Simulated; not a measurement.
# Zn3InGaO6: Hf on a Ga site

Aim: put Hf on a Ga site into a supercell of Zn3InGaO6 (R3m host), relax it, and see where its spin, its levels and any extra charge sit.

Program: an electronic-structure code. Level of theory: DFT PBE, scalar-relativistic, plane waves, PAW. These are calculated values, not measurements.

## 1. The system as given

The structure is trigonal, space group R3m (No. 160). The conventional cell has a = 3.337 Å, b = 3.337 Å, c = 42.125 Å, α = 90.00°, β = 90.00°, γ = 120.00°. Zn (site symmetry 3m) is surrounded by 4 O at 1.99 to 2.02 Å. Around Zn (site symmetry 3m) lie 4 O at 1.99 to 2.03 Å. Zn (site symmetry 3m) is surrounded by 4 O at 2.00 to 2.02 Å. In (site symmetry 3m) is surrounded by 6 O at 2.22 Å. Ga (site symmetry 3m) is surrounded by 5 O at 1.93 to 2.00 Å. Around O (site symmetry 3m) lie 4 Zn at 2.00 to 2.02 Å. O (site symmetry 3m) has 1 Ga at 2.00 Å and 3 Zn at 2.03 Å in its first shell of neighbours. O (site symmetry 3m) is surrounded by 1 Ga at 2.00 Å and 3 Zn at 2.02 Å. Only part of the 11 independent sites is listed.

Coordinates:

```cif
data_structure
_symmetry_space_group_name_H-M 'P 1'
_symmetry_Int_Tables_number 1
_cell_length_a 6.6740
_cell_length_b 6.6740
_cell_length_c 14.1731
_cell_angle_alpha 83.239
_cell_angle_beta 83.239
_cell_angle_gamma 60.000
_cell_volume 541.64
loop_
_atom_site_label
_atom_site_type_symbol
_atom_site_fract_x
_atom_site_fract_y
_atom_site_fract_z
_atom_site_occupancy
Zn1 Zn 0.86952 0.86952 0.78291 1
Zn2 Zn 0.86952 0.36952 0.78291 1
Zn3 Zn 0.36952 0.86952 0.78291 1
Zn4 Zn 0.36952 0.36952 0.78291 1
Zn5 Zn 0.62944 0.62944 0.22335 1
Zn6 Zn 0.62944 0.12944 0.22335 1
Zn7 Zn 0.12944 0.62944 0.22335 1
Zn8 Zn 0.12944 0.12944 0.22335 1
Zn9 Zn 0.56714 0.56714 0.59718 1
Zn10 Zn 0.56714 0.06714 0.59718 1
Zn11 Zn 0.06714 0.56714 0.59718 1
Zn12 Zn 0.06714 0.06714 0.59718 1
In1 In 0.99955 0.99955 0.00269 1
In2 In 0.99955 0.49955 0.00269 1
In3 In 0.49955 0.99955 0.00269 1
In4 In 0.49955 0.49955 0.00269 1
Ga1 Ga 0.93141 0.93141 0.41152 1
Ga2 Ga 0.93141 0.43141 0.41152 1
Ga3 Ga 0.43141 0.93141 0.41152 1
Ga4 Ga 0.43141 0.43141 0.41152 1
O1 O 0.54340 0.54340 0.73961 1
O2 O 0.54340 0.04340 0.73961 1
O3 O 0.04340 0.54340 0.73961 1
O4 O 0.04340 0.04340 0.73961 1
O5 O 0.95512 0.95512 0.26926 1
O6 O 0.95512 0.45512 0.26926 1
O7 O 0.45512 0.95512 0.26926 1
O8 O 0.45512 0.45512 0.26926 1
O9 O 0.90764 0.90764 0.55416 1
O10 O 0.90764 0.40764 0.55416 1
O11 O 0.40764 0.90764 0.55416 1
O12 O 0.40764 0.40764 0.55416 1
O13 O 0.59787 0.59787 0.41280 1
O14 O 0.59787 0.09787 0.41280 1
O15 O 0.09787 0.59787 0.41280 1
O16 O 0.09787 0.09787 0.41280 1
O17 O 0.65305 0.65305 0.08169 1
O18 O 0.65305 0.15305 0.08169 1
O19 O 0.15305 0.65305 0.08169 1
O20 O 0.15305 0.15305 0.08169 1
O21 O 0.84586 0.84586 0.92484 1
O22 O 0.84586 0.34586 0.92484 1
O23 O 0.34586 0.84586 0.92484 1
O24 O 0.34586 0.34586 0.92484 1
```

The runs take a perfect supercell of 44 atoms; the defect goes to fractional position (0.931, 0.931, 0.411).

## 2. The perfect supercell

input.yaml reads:

```yaml
crystal:
  lattice:
    - [-3.336978, -5.779815, 1.0e-06]
    - [3.336978, -5.779815, 1.0e-06]
    - [0.0, -1.926605, 14.041519]
  atoms:
    - { symbol: Zn, position: [0.869515, 0.869515, 0.78291] }
    - { symbol: Zn, position: [0.869515, 0.369515, 0.78291] }
    - { symbol: Zn, position: [0.369515, 0.869515, 0.78291] }
    - { symbol: Zn, position: [0.369515, 0.369515, 0.78291] }
    - { symbol: Zn, position: [0.629442, 0.629442, 0.223347] }
    - { symbol: Zn, position: [0.629442, 0.129442, 0.223347] }
    - { symbol: Zn, position: [0.129442, 0.629442, 0.223347] }
    - { symbol: Zn, position: [0.129442, 0.129442, 0.223347] }
    - { symbol: Zn, position: [0.567136, 0.567136, 0.597183] }
    - { symbol: Zn, position: [0.567136, 0.067136, 0.597183] }
    - { symbol: Zn, position: [0.067136, 0.567136, 0.597183] }
    - { symbol: Zn, position: [0.067136, 0.067136, 0.597183] }
    - { symbol: In, position: [0.999552, 0.999552, 0.002688] }
    - { symbol: In, position: [0.999552, 0.499552, 0.002688] }
    - { symbol: In, position: [0.499552, 0.999552, 0.002688] }
    - { symbol: In, position: [0.499552, 0.499552, 0.002688] }
    - { symbol: Ga, position: [0.931414, 0.931414, 0.411517] }
    - { symbol: Ga, position: [0.931414, 0.431414, 0.411517] }
    - { symbol: Ga, position: [0.431414, 0.931414, 0.411517] }
    - { symbol: Ga, position: [0.431414, 0.431414, 0.411517] }
    - { symbol: O, position: [0.543398, 0.543398, 0.739613] }
    - { symbol: O, position: [0.543398, 0.043398, 0.739613] }
    - { symbol: O, position: [0.043398, 0.543398, 0.739613] }
    - { symbol: O, position: [0.043398, 0.043398, 0.739613] }
    - { symbol: O, position: [0.955124, 0.955124, 0.269256] }
    - { symbol: O, position: [0.955124, 0.455124, 0.269256] }
    - { symbol: O, position: [0.455124, 0.955124, 0.269256] }
    - { symbol: O, position: [0.455124, 0.455124, 0.269256] }
    - { symbol: O, position: [0.90764, 0.90764, 0.554161] }
    - { symbol: O, position: [0.90764, 0.40764, 0.554161] }
    - { symbol: O, position: [0.40764, 0.90764, 0.554161] }
    - { symbol: O, position: [0.40764, 0.40764, 0.554161] }
    - { symbol: O, position: [0.597866, 0.597866, 0.412804] }
    - { symbol: O, position: [0.597866, 0.097866, 0.412804] }
    - { symbol: O, position: [0.097866, 0.597866, 0.412804] }
    - { symbol: O, position: [0.097866, 0.097866, 0.412804] }
    - { symbol: O, position: [0.653052, 0.653052, 0.081688] }
    - { symbol: O, position: [0.653052, 0.153052, 0.081688] }
    - { symbol: O, position: [0.153052, 0.653052, 0.081688] }
    - { symbol: O, position: [0.153052, 0.153052, 0.081688] }
    - { symbol: O, position: [0.84586, 0.84586, 0.924839] }
    - { symbol: O, position: [0.84586, 0.34586, 0.924839] }
    - { symbol: O, position: [0.34586, 0.84586, 0.924839] }
    - { symbol: O, position: [0.34586, 0.34586, 0.924839] }
basis:
  ecutwfc: 420
  fft_grid_basis: typed
kpoints:
  mp_grid: { grid: [2, 2, 1] }
hamiltonian:
  xc: pbe
  pseudopotentials: { kind: paw }
scf:
  occupations: { method: gaussian, width: 0.05 }
output:
  forces: true
  stress: false
  eigenvalues: true
  bader: false
  write_density: true
  volumetric_format: npy
```

On the command line:

```
dft run input.yaml --threads 4 --pin off --max-ram 10240MiB --backend cpu --events-out ev --progress --plain --runs-dir out
```

Log, cut to the lines that bear on the results:

```text
Warning: RAYON_NUM_THREADS=4 ignored (pool sized by the plan → 4); use --threads N
[...]
Pseudopotentials: kind: paw
Pseudopotential: Zn, paw, valence charge 12, recommended cutoff 420 eV (normal), Zn.paw
Pseudopotential: In, paw, valence charge 13, recommended cutoff 420 eV (normal), In.paw
Pseudopotential: Ga, paw, valence charge 13, recommended cutoff 420 eV (normal), Ga.paw
Pseudopotential: O, paw, valence charge 6, recommended cutoff 420 eV (normal), O.paw
Functional definition: PBE
[...]
Crystal: 44 atoms, lattice volume = 541.641 Å³
Basis set: ecut = 420 eV, 10587 PW (Γ), exchange–correlation on 90×90×192 points (8 copies of the dense FFT grid, shifted against one another)
[...]
SCF iter  10: F=-90978.921458 eV  HF=-90978.921458 eV  |F-HF|=5.25e-9  |Δ(HF+E_count)|=   4.60e-8  Δρ=2.13e-6  dr2=2.15e-8  ethr=2.55e-11  ⟨swp⟩=9.7  Hψ=2935  notcnv=0
[...]
SCF converged after 10 iterations
Free energy (F): -90978.921458 eV
[...]
E sigma→0 (E₀):  -90978.921458 eV
Fermi energy:    7.830935 eV
[...]
--- Forces (eV/Å), atoms counted from 1 ---
  atom   1  Zn     0.00000000    -0.00019917     0.02451965
  atom   2  Zn     0.00000000    -0.00019917     0.02451965
  atom   3  Zn    -0.00000000    -0.00019917     0.02451965
  atom   4  Zn     0.00000000    -0.00019917     0.02451965
  atom   5  Zn    -0.00000000     0.00019889     0.04016582
  atom   6  Zn     0.00000000     0.00019889     0.04016582
  atom   7  Zn    -0.00000000     0.00019889     0.04016582
  atom   8  Zn     0.00000000     0.00019889     0.04016582
[...]
--- Band table (eV) ---
[...]
```

Wall time 15 s (4 threads of Arm Neoverse N1, shared host); peak memory 2.1 GiB.

## 3. Relaxing the defect cell

Atoms within 3.2 Å of the site are nudged at random by about 0.03 Å, and the nearest get small starting moments, so that symmetry and spin can break.

Edit input.yaml of step 2 so:

```diff
@@ -22,3 +22,3 @@
     - { symbol: In, position: [0.499552, 0.499552, 0.002688] }
-    - { symbol: Ga, position: [0.931414, 0.931414, 0.411517] }
+    - { symbol: Hf, position: [0.9319199945, 0.932297542, 0.412732661], spin: 0.5 }
     - { symbol: Ga, position: [0.931414, 0.431414, 0.411517] }
@@ -30,3 +30,3 @@
     - { symbol: O, position: [0.043398, 0.043398, 0.739613] }
-    - { symbol: O, position: [0.955124, 0.955124, 0.269256] }
+    - { symbol: O, position: [0.9495085744, 0.9608784387, 0.2672646968], spin: 0.5 }
     - { symbol: O, position: [0.955124, 0.455124, 0.269256] }
@@ -34,3 +34,3 @@
     - { symbol: O, position: [0.455124, 0.455124, 0.269256] }
-    - { symbol: O, position: [0.90764, 0.90764, 0.554161] }
+    - { symbol: O, position: [0.9001091311, 0.9097294569, 0.5531755423], spin: 0.5 }
     - { symbol: O, position: [0.90764, 0.40764, 0.554161] }
@@ -39,5 +39,5 @@
     - { symbol: O, position: [0.597866, 0.597866, 0.412804] }
-    - { symbol: O, position: [0.597866, 0.097866, 0.412804] }
-    - { symbol: O, position: [0.097866, 0.597866, 0.412804] }
-    - { symbol: O, position: [0.097866, 0.097866, 0.412804] }
+    - { symbol: O, position: [0.5972647203, 0.102859875, 0.4120217973], spin: 0.5 }
+    - { symbol: O, position: [0.0873956822, 0.6084769046, 0.4148871346], spin: 0.5 }
+    - { symbol: O, position: [0.1019645482, 0.0904322121, 0.4165860181], spin: 0.5 }
     - { symbol: O, position: [0.653052, 0.653052, 0.081688] }
@@ -50,2 +50,4 @@
     - { symbol: O, position: [0.34586, 0.34586, 0.924839] }
+magnetization:
+  spin_polarized: true
 basis:
@@ -63,5 +65,10 @@
   stress: false
-  eigenvalues: true
+  eigenvalues: false
   bader: false
-  write_density: true
+  write_density: false
   volumetric_format: npy
+  populations: true
+relax:
+  adjacent_minimum: "off"
+  max_steps: 30
+  f_tol: 0.05
```

On the command line:

```
dft run input.yaml --threads 4 --pin off --max-ram 10240MiB --backend cpu --events-out ev --progress --plain --runs-dir out
```

Log:

```text
settings of this run that can trade accuracy for cost: output.eigenvalues: false. Do not mix this run's numbers with those of runs without the same settings; the input reference describes each key
Warning: RAYON_NUM_THREADS=4 ignored (pool sized by the plan → 4); use --threads N
Engine: dft, aarch64-unknown-linux-gnu
[... 3 set-up lines as earlier in the session ...]
Pseudopotential: Hf, paw, valence charge 26, recommended cutoff 420 eV (normal), Hf.paw
[... 3 set-up lines as earlier in the session ...]
  parameter kappa = 0.804
  parameter beta = 0.06672455060314922
  exchange = pbe_x(kappa = kappa, mu = beta*pi^2/3)
  correlation = pbe_c(beta = beta)
Crystal: 44 atoms, lattice volume = 541.641 Å³
Basis set: ecut = 420 eV, 10587 PW (Γ), exchange–correlation on 90×90×192 points (8 copies of the dense FFT grid, shifted against one another)
Bands: 248, of which v1, the nominal top of the filled ones, is band 203 counted from 1 (202 counted from 0)
Symmetry: 1 space group operations
Space group: P1 (ITA 1), of the structure as read, at distance tolerance 8.2e-5 Å
Magnetic group: BNS 1.1 (UNI 1), of the structure as read, at distance tolerance 8.2e-5 Å
k-points: 4
Non-local potential: Zn, projectors of the file, l = 0: 2, l = 1: 2, l = 2: 3, l = 3: 1
Non-local potential: In, projectors of the file, l = 0: 2, l = 1: 2, l = 2: 2, l = 3: 2
Non-local potential: Hf, projectors of the file, l = 0: 3, l = 1: 2, l = 2: 2, l = 3: 3
Non-local potential: Ga, projectors of the file, l = 0: 2, l = 1: 2, l = 2: 3, l = 3: 1
Non-local potential: O, projectors of the file, l = 0: 2, l = 1: 2, l = 2: 1
PAW form: soft (Blöchl's): semilocal exchange-correlation on the pseudo side does not see the compensation charge
PAW one-centre angular grid: Zn, 590 points (default); XC on 64 Gauss nodes
PAW one-centre angular grid: In, 590 points (default); XC on 64 Gauss nodes
PAW one-centre angular grid: Hf, 590 points (default); XC on 64 Gauss nodes
PAW one-centre angular grid: Ga, 590 points (default); XC on 64 Gauss nodes
PAW one-centre angular grid: O, 110 points (default); XC on 64 Gauss nodes
Initial density: superposition of atomic densities (chi_scale 0.1, normalization cell, long waves 2 % of neutral atoms (reshape's long-wave potential 1.02 eV rms, cloud 2.41 Å wide))
Starting moments: Σ|m| = 3 μB on 6 of 44 sites
Initial wavefunctions: pseudopotential atomic-orbital guess
Functional: x = pbe(κ = 0.804, μ = 0.2195149727645171), c = pbe(β = 0.06672455060314922)
SCF iter   1: F=—  HF=-102921.505461 eV  |F-HF|=—  |Δ(HF+E_count)|=         —  Δρ=5.22e-2 (↑5.22e-2 ↓4.91e-2)  dr2=5.07e1  dr2_m=7.55e-1  M=0.500 μB ∫|m|=0.772 μB  β_m=0.30  ethr=3.10e-3  ⟨swp⟩=6.1  Hψ=7834  notcnv=0  defer=6
Mixer restart at iter 1: flushing history
preconditioner: auto → Kerker (q_TF=auto, 2.599 Å⁻¹)  [metal: Δε(μ)=0.013 eV  Ē_g=15.128 eV  σ=0.050 eV  W_gap=0.15  n_scr=160 (ndim 8)  ℏωp=31.8 eV  f_vac=0.004  D(μ)=6.76/eV (n_scr^D=34)]
spin=Collinear: Kerker preconditioning applied to the charge; magnetization (m = ρ↑ − ρ↓) channel mixes plain (no charge-response kernel on spin).
SCF iter   2: F=—  HF=-102917.935891 eV  |F-HF|=—  |Δ(HF+E_count)|=    3.57e0  Δρ=3.20e-2 (↑3.16e-2 ↓3.20e-2)  dr2=2.48e1  dr2_m=4.50e-1  M=0.432 μB ∫|m|=0.589 μB  β_m=0.50  ethr=3.10e-3  ⟨swp⟩=2.4  Hψ=3951  notcnv=0  defer=318
SCF iter   3: F=—  HF=-102919.123834 eV  |F-HF|=—  |Δ(HF+E_count)|=    1.19e0  Δρ=1.38e-2 (↑1.07e-2 ↓1.38e-2)  dr2=6.97e0  dr2_m=6.82e-2  M=0.005 μB ∫|m|=0.178 μB  β_m=0.55  ethr=3.10e-3  ⟨swp⟩=3.0  Hψ=3993  notcnv=0  defer=307
[... 110 lines left out ...]
    - { symbol: In, position: [0.9988188915967011, 1.000165963564745, 0.0023886605303977755] }
    - { symbol: In, position: [0.9984593358973369, 0.5006518718574026, 0.0018588095722463322] }
    - { symbol: In, position: [0.49933107711270397, 0.9997853528559781, 0.001865607880178857] }
    - { symbol: In, position: [0.49908308395416884, 0.5004290271914065, 0.002563233820544615] }
    - { symbol: Hf, position: [0.931255097130157, 0.9317890378708048, 0.4110295190100851] }
    - { symbol: Ga, position: [0.9283180288494061, 0.4330989731219558, 0.41033852127686316] }
    - { symbol: Ga, position: [0.4333051113263774, 0.9285095620651808, 0.4103461059609487] }
    - { symbol: Ga, position: [0.4326813504082807, 0.4336189623289062, 0.41036239415815445] }
    - { symbol: O, position: [0.542978218870939, 0.543923626063736, 0.7391886240755087] }
    - { symbol: O, position: [0.5412585456920375, 0.044148909564967975, 0.7421174181185746] }
    - { symbol: O, position: [0.042523058434935354, 0.5428740010946379, 0.7419860500272798] }
    - { symbol: O, position: [0.04289060399123111, 0.04380146027383945, 0.7420034047139467] }
    - { symbol: O, position: [0.9556721187437768, 0.9567630020180217, 0.2633560020917384] }
    - { symbol: O, position: [0.9559534343003567, 0.45431285164424823, 0.2690455798159325] }
    - { symbol: O, position: [0.4547623408184697, 0.956223075668214, 0.2688954550994745] }
    - { symbol: O, position: [0.45381068569627203, 0.4555434870181846, 0.26892376695726355] }
    - { symbol: O, position: [0.9061777282948332, 0.9074238572775826, 0.5594811475474131] }
    - { symbol: O, position: [0.9088867437152082, 0.4071214568695702, 0.5528177705657973] }
    - { symbol: O, position: [0.4075609518621121, 0.9091655264158506, 0.5529462863277324] }
    - { symbol: O, position: [0.4062770958603775, 0.4080164568974731, 0.5528478308271471] }
    - { symbol: O, position: [0.5978691187703659, 0.5982271324593743, 0.4115421426154263] }
    - { symbol: O, position: [0.5887704923288877, 0.10311495989529088, 0.41113619002405427] }
    - { symbol: O, position: [0.10203515924143167, 0.5896099020808283, 0.4112027402813221] }
    - { symbol: O, position: [0.10284765822012211, 0.1023404428173091, 0.41137389421934967] }
    - { symbol: O, position: [0.6526050994687267, 0.6536089623996257, 0.08232854585486932] }
    - { symbol: O, position: [0.6516650723588496, 0.1540180524425213, 0.08081548306259881] }
    - { symbol: O, position: [0.15236228849020467, 0.6532609809579596, 0.08089454007397216] }
    - { symbol: O, position: [0.15305844259821855, 0.15422397658102477, 0.0805671776847288] }
    - { symbol: O, position: [0.8451162406881432, 0.8464774549116145, 0.9254460193660177] }
    - { symbol: O, position: [0.8444434150296884, 0.3464190971222701, 0.9258198904420533] }
    - { symbol: O, position: [0.3451991853745813, 0.8455768122720109, 0.9258518226484143] }
    - { symbol: O, position: [0.3452356317292734, 0.34682135982802087, 0.9256441541345478] }
--- Löwdin populations: 44 sites ---
  site symbol       q [e]    m [muB]
     0     Zn     10.5820    -0.0000
     1     Zn     10.5836     0.0000
     2     Zn     10.5836    -0.0000
     3     Zn     10.5834    -0.0000
     4     Zn     10.5501     0.0000
     5     Zn     10.5526    -0.0000
     6     Zn     10.5527     0.0000
     7     Zn     10.5529    -0.0000
     8     Zn     10.5708    -0.0000
     9     Zn     10.5773    -0.0000
    10     Zn     10.5773     0.0000
    11     Zn     10.5774     0.0000
    12     In     11.9273    -0.0000
    13     In     11.9330    -0.0000
    14     In     11.9331    -0.0000
    15     In     11.9345    -0.0000
    16     Hf     24.6588     0.0000
    17     Ga     12.1273     0.0000
    18     Ga     12.1274    -0.0000
    19     Ga     12.1274     0.0000
    20      O      7.2297    -0.0000
    21      O      7.2318    -0.0000
    22      O      7.2318    -0.0000
    23      O      7.2318    -0.0000
    24      O      7.0337     0.0000
    25      O      7.0463    -0.0000
    26      O      7.0470    -0.0000
    27      O      7.0468    -0.0000
    28      O      7.0494     0.0000
    29      O      7.0582     0.0000
    30      O      7.0587     0.0000
    31      O      7.0581     0.0000
    32      O      6.6897    -0.0000
    33      O      6.6442     0.0000
    34      O      6.6437    -0.0000
    35      O      6.6438    -0.0000
    36      O      6.8701    -0.0000
    37      O      6.8724     0.0000
    38      O      6.8726     0.0000
    39      O      6.8723     0.0000
    40      O      6.8627    -0.0000
    41      O      6.8636    -0.0000
    42      O      6.8634     0.0000
    43      O      6.8655     0.0000
  spilling = 0.006174 (of n_electrons = 405.000000)
settings of this run that can trade accuracy for cost: output.eigenvalues: false. Do not mix this run's numbers with those of runs without the same settings; the input reference describes each key
```

Wall time 4.6 min (4 threads of Arm Neoverse N1, shared host); peak memory 3 GiB.

```csv
step,energy from step 1 (eV),largest force component (eV/Å)
1,0.000,3.204
2,-0.653,0.864
3,-0.751,0.235
4,-0.760,0.082
5,-0.763,0.025
```

(Part 1 of 4 ends here.)
